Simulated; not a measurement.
Geometry optimisation, DFT PBE, scalar-relativistic, plane waves, PAW.

input.yaml

```yaml
crystal:
  lattice:
    - [7.101242, 0.0, 0.0]
    - [0.0, 5.732559, 0.0]
    - [0.0, 0.0, 16.099904]
  atoms:
    - { symbol: In, position: [0.0, 0.5004769, 0.1257757] }
    - { symbol: In, position: [0.25, 0.0004769, 0.0621122] }
    - { symbol: "N", position: [0.0, 0.8795231, 0.1257757] }
    - { symbol: "N", position: [0.25, 0.3795231, 0.0621122] }
    - { symbol: In, position: [0.25, 0.5004769, 0.3167661] }
    - { symbol: In, position: [0.0, 0.0004769, 0.2531026] }
    - { symbol: "N", position: [0.25, 0.8795231, 0.3167661] }
    - { symbol: "N", position: [0.0, 0.3795231, 0.2531026] }
    - { symbol: In, position: [0.5, 0.5004769, 0.1257757] }
    - { symbol: In, position: [0.75, 0.0004769, 0.0621122] }
    - { symbol: "N", position: [0.5, 0.8795231, 0.1257757] }
    - { symbol: "N", position: [0.75, 0.3795231, 0.0621122] }
    - { symbol: In, position: [0.75, 0.5004769, 0.3167661] }
    - { symbol: In, position: [0.5, 0.0004769, 0.2531026] }
    - { symbol: "N", position: [0.75, 0.8795231, 0.3167661] }
    - { symbol: "N", position: [0.5, 0.3795231, 0.2531026] }
    - { symbol: C, position: [0.5146503, 0.3616477, 0.3944063] }
    - { symbol: O, position: [0.5146503, 0.3616477, 0.4664565] }
basis:
  ecutwfc: 420.0
kpoints:
  mp_grid: { grid: [1, 2, 1] }
hamiltonian:
  xc: pbe
  pseudopotentials: { kind: paw, paw: { folder: soft_1 } }
scf:
  occupations: { method: fermi_dirac, width: 0.05 }
  lower_state_search: "off"
relax:
  f_tol: 0.08
  max_steps: 25
  adjacent_minimum: "off"
  constraints: [{ sites: [1, 3, 9, 11] }]
```

Launched with:

```bash
$ dft run input.yaml --threads 1 --pin off --max-ram 3072MiB --backend cpu --events-out ev --progress --plain --runs-dir out
```

**Question.** Where does it end, and by what steps?

**Answer.** It did not converge within its limit. Limits of this set-up: coarse k mesh, thin slab, slab without dipole correction, no dispersion correction for a molecule that may bind weakly. After 24 steps the energy has fallen by 3.572 eV; O18 moved furthest, 2.67 Å. Parted: In5–C17 (2.39 → 4.72 Å). Joined: N15–C17 (3.46 → 1.41 Å).

```csv
step,energy less start (eV),largest force component (eV/Å),accepted
0,0.0000,3.285,yes
1,-1.1503,2.584,yes
2,-1.7407,1.467,yes
3,-2.0602,0.898,yes
4,-2.2098,1.413,yes
5,-2.3068,0.934,yes
6,-2.3622,0.647,yes
7,-2.4014,0.558,yes
8,-2.4262,0.223,yes
9,-2.4410,0.161,yes
10,-2.4508,0.318,yes
11,-2.4608,0.348,yes
12,-2.4705,0.402,yes
13,-2.4789,0.795,yes
14,-2.4900,0.952,yes
15,-2.4982,0.091,yes
16,-2.5148,0.851,yes
17,-2.5463,0.173,yes
18,-2.5857,0.189,yes
19,-2.6460,0.370,yes
20,-2.7192,0.561,yes
21,-2.7391,2.174,yes
22,-3.0988,1.565,yes
23,-3.4544,1.294,yes
24,-3.5718,1.202,yes
```

```xyz
18
Lattice="7.1012 0.0000 0.0000 0.0000 5.7326 0.0000 0.0000 0.0000 16.0999" Properties=species:S:1:pos:R:3
In -0.016 2.805 1.911
In 1.775 0.003 1.000
N -0.013 4.972 1.942
N 1.775 2.176 1.000
In 1.765 3.011 4.811
In 0.041 0.035 4.002
N 1.767 5.071 4.985
N -0.050 2.189 4.096
In 3.566 2.805 1.909
In 5.326 0.003 1.000
N 3.562 4.972 1.939
N 5.326 2.176 1.000
In 5.316 2.642 5.319
In 3.488 0.034 3.995
N 5.317 5.041 5.186
N 3.581 2.188 4.092
C 5.291 0.227 6.249
O 5.262 -0.062 7.426
```

Time of the run: 3.6 min on 1 thread of Arm Neoverse V1, on a shared host, peak memory 0.78 GiB.
